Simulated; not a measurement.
**BN (P6_3mc): cell relaxations under several functionals, by script**

A script is to give cell relaxations under several functionals; the system is BN (P6_3mc).

The COD entry's cell or inner coordinates are ideal or old and differ from later refinements, so a difference from it is no clean test against experiment.

Program: the Python package of the program. The levels of theory stand in the script. These are calculated values, not measurements.

**What is known from experiment.**

Q: What are the lattice constants?
A: High-resolution electron microscopy of a relaxed epitaxial film on c-plane sapphire gives approximately a = 2.58 Å and c = 4.29 Å [2]. The c value is unusually long, as bulk samples usually give about 4.2 Å. Zero-point motion lengthens both constants by roughly 0.01 Å over a static calculation, but it is present in film and bulk alike and so doesn't explain the excess.

Q: How stiff is it?
A: A Young's modulus of about 860 GPa is quoted from earlier work on a millimetre-size bulk crystal of 98% purity [2]. Nanoindentation of the sapphire-supported film along [0001], to a depth of only 15 nm, gives 339 GPa [2]. The film value lies even below the modulus of sapphire, roughly 400 GPa, so the substrate alone can't explain it; defects in the film may contribute. The bulk value is the better one for comparison with a perfect crystal.

Q: When does hexagonal BN transform?
A: On compression at room temperature, a Raman frequency drops abruptly near 13 GPa, with small hysteresis [1]. The authors believe that the new phase is wurtzite, citing earlier x-ray work and calculations [1]. This onset need not match a computed enthalpy crossing.

Q: How does the Raman mode then shift?
A: It rises by about 3.8 cm⁻¹/GPa above the transition [1].

Sources

[1] "Comparative High Pressure Raman Study of Boron Nitride Nanotubes and Hexagonal Boron Nitride" (2006, arXiv:cond-mat/0603223)
[2] "Chemically stabilized epitaxial wurtzite-BN thin film" (2018, arXiv:1801.09329)

This is context; the session makes no direct comparison.

### Step 1. Starting point

It takes space group P6_3mc (No. 186, hexagonal). Conventional cell: a = 2.536 Å, b = 2.536 Å, c = 4.199 Å, α = 90.00°, β = 90.00°, γ = 120.00°. Around B (site symmetry 3m) lie 4 N at 1.56 to 1.57 Å. N (site symmetry 3m) is surrounded by 4 B at 1.56 to 1.57 Å.

The script reads POSCAR_bn:

```text
BN
1.0
   2.53600000    0.00000000    0.00000000
  -1.26800000    2.19624042    0.00000000
   0.00000000    0.00000000    4.19900000
B N
2 2
Direct
   0.66666667    0.33333333    0.00000000
   0.33333333    0.66666667    0.50000000
   0.66666667    0.33333333    0.37500000
   0.33333333    0.66666667    0.87500000
```

### Step 2. Script

Input file lattice_bn.py:

```python
import logging
import sys
import warnings

import dft as az
from ase.io import read
import numpy as np

logging.basicConfig(stream=sys.stdout, format="%(name)s: %(message)s")
log = logging.getLogger("run")
log.setLevel(logging.INFO)

def edges_and_angles(cell):
    cell = np.asarray(cell)
    a, b, c = np.linalg.norm(cell, axis=1)
    cosines = cell[1] @ cell[2] / (b * c), cell[0] @ cell[2] / (a * c), cell[0] @ cell[1] / (a * b)
    return (a, b, c, *np.degrees(np.arccos(cosines)))


def main() -> None:
    warnings.simplefilter("ignore", az.DeckWarning)

    atoms = read("POSCAR_bn", format="vasp")
    cell = az.Crystal.from_ase(atoms)

    setup = (
        cell.calculation()
        .basis(550)
        .occupations("fixed")
        .kpoints(12, 12, 6)
        .relax(cell=True, force_tolerance=0.02, max_steps=60)
    )

    levels = [("rpbe", "none"), ("pbe", "none"), ("pbesol", "none"), ("r2scan", "d4")]
    log.info("level            a       b       c    alpha   beta  gamma  V/atom  steps")
    for name, dispersion in levels:
        seen = []
        run = setup.functional(name, dispersion=dispersion).session().plan()
        out = run.execute(on_event=lambda e: seen.append(e) if e["event"] == "relax_step" else None)
        cell = out.lattice.cell_ang
        label = name if dispersion == "none" else f"{name}+{dispersion}"
        print("{:13s} {:7.4f} {:7.4f} {:7.4f} {:6.2f} {:6.2f} {:6.2f}".format(label, *edges_and_angles(cell)), f"{abs(np.linalg.det(cell)) / len(out.lattice.sites):7.3f} {len(seen):5d}")


if __name__ == "__main__":
    main()
```

### Step 3. Launch

Started as:

```bash
$ python lattice_bn.py
```

The program printed:

```text
run: level            a       b       c    alpha   beta  gamma  V/atom  steps
rpbe           2.5682  2.5682  4.2459  90.00  90.00 120.00   6.063     6
pbe            2.5546  2.5546  4.2246  90.00  90.00 120.00   5.969     5
pbesol         2.5411  2.5411  4.2032  90.00  90.00 120.00   5.876     6
r2scan+d4      2.5391  2.5391  4.1997  90.00  90.00 120.00   5.862     6
```

It took 61 s on 1 thread of Arm Neoverse V2, shared host; peak memory 0.53 GiB.

### Step 4. The engine's runs

From the records of these 4 runs:

```tsv
run	functional	dispersion	energy (eV/atom)	final volume (Å³/atom)	pressure (GPa)	gap on the mesh (eV)	SCF cycles in all	CPU time (s)
1	rpbe	none	-272.3724	6.06	-0.01	5.34	27	11
2	pbe	none	-271.1241	5.97	-0.01	5.23	22	9.5
3	pbesol	none	-266.9047	5.88	0.00	4.96	24	11
4	r2scan	d4	-272.0826	5.86	0.00	5.74	21	28
```

Totals under unlike functionals or potentials can't be compared directly.

### Step 5. Path of the relaxation of run 1

The steps of the relaxation:

| step | energy from step 1 (eV/cell) | largest force component (eV/Å) | pressure (GPa) | volume (Å³) |
| --- | --- | --- | --- | --- |
| 1 | 0.0000 | 0.0594 | 13.96 | 23.39 |
| 2 | -0.0297 | 0.0442 | 5.87 | 23.87 |
| 3 | -0.0366 | 0.0097 | 0.26 | 24.24 |
| 4 | -0.0366 | 0.0104 | 0.00 | 24.25 |
| 5 | -0.0366 | 0.0001 | 0.00 | 24.25 |
| 6 | -0.0368 | 0.0001 | -0.01 | 24.25 |

Step 1 is the start. Step 6 repeats the geometry before it on a plane-wave basis chosen anew for that cell, so its energy need not be comparable with the rows above.

|  | before | after | change |
| --- | --- | --- | --- |
| a (Å) | 2.536 | 2.568 | +1.3 % |
| b (Å) | 2.536 | 2.568 | +1.3 % |
| c (Å) | 4.199 | 4.246 | +1.1 % |
| volume (Å³/atom) | 5.85 | 6.06 | +3.7 % |
| shortest distance (Å) | 1.555 | 1.575 | +1.3 % |
| space group (0.01 Å) | P6_3mc | P6_3mc | same |

The run keeps the 12 symmetry operations of the start, so it could not have lowered the symmetry.

### Step 6. How the relaxation of run 4 went

Step by step:

```csv
step,E - E(step 1) (eV/cell),largest force component (eV/Å),pressure (GPa),volume (Å³)
1,0.0000,0.0467,1.05,23.39
2,-0.0002,0.0376,0.43,23.42
3,-0.0003,0.0106,-0.08,23.45
4,-0.0003,0.0036,-0.04,23.45
5,-0.0003,0.0000,0.00,23.45
6,-0.0003,0.0000,0.00,23.45
```

Step 1 is the start. Step 6 repeats the geometry before it on a plane-wave basis chosen anew for that cell, so its energy need not be comparable with the rows above.

|  | before | after | change |
| --- | --- | --- | --- |
| a (Å) | 2.536 | 2.539 | +0.1 % |
| b (Å) | 2.536 | 2.539 | +0.1 % |
| c (Å) | 4.199 | 4.200 | 0.0 % |
| volume (Å³/atom) | 5.85 | 5.86 | +0.3 % |
| shortest distance (Å) | 1.555 | 1.558 | +0.1 % |
| space group (0.01 Å) | P6_3mc | P6_3mc | same |

Forces and stress were held to the start's 12 operations: a distortion of lower symmetry was not tested.

### Step 7. Results

```
       quantity                                    value
  runs compared                                        4
 relaxed volume  5.86 (r2scan d4) to 6.06 Å³/atom (rpbe)
gap on the mesh        4.96 (pbesol) to 5.74 eV (r2scan)
```

From smallest to largest: r2SCAN+D4 (5.86 Å³ an atom, +0.3 % against the start), PBEsol (5.88 Å³ an atom, +0.5 % against the start), PBE (5.97 Å³ an atom, +2.1 % against the start) and RPBE (6.06 Å³ an atom, +3.7 % against the start). The spread is 3.4 % in volume. In run 1, over 4 moves the cell grew by 3.7 % in volume, and the space group stayed P6_3mc. In run 4, the volume grew by 0.3 % over 4 moves, and the space group stayed P6_3mc. Of the deposited cell: the entry's cell lengths or inner coordinates differ somewhat from later room-temperature determinations.
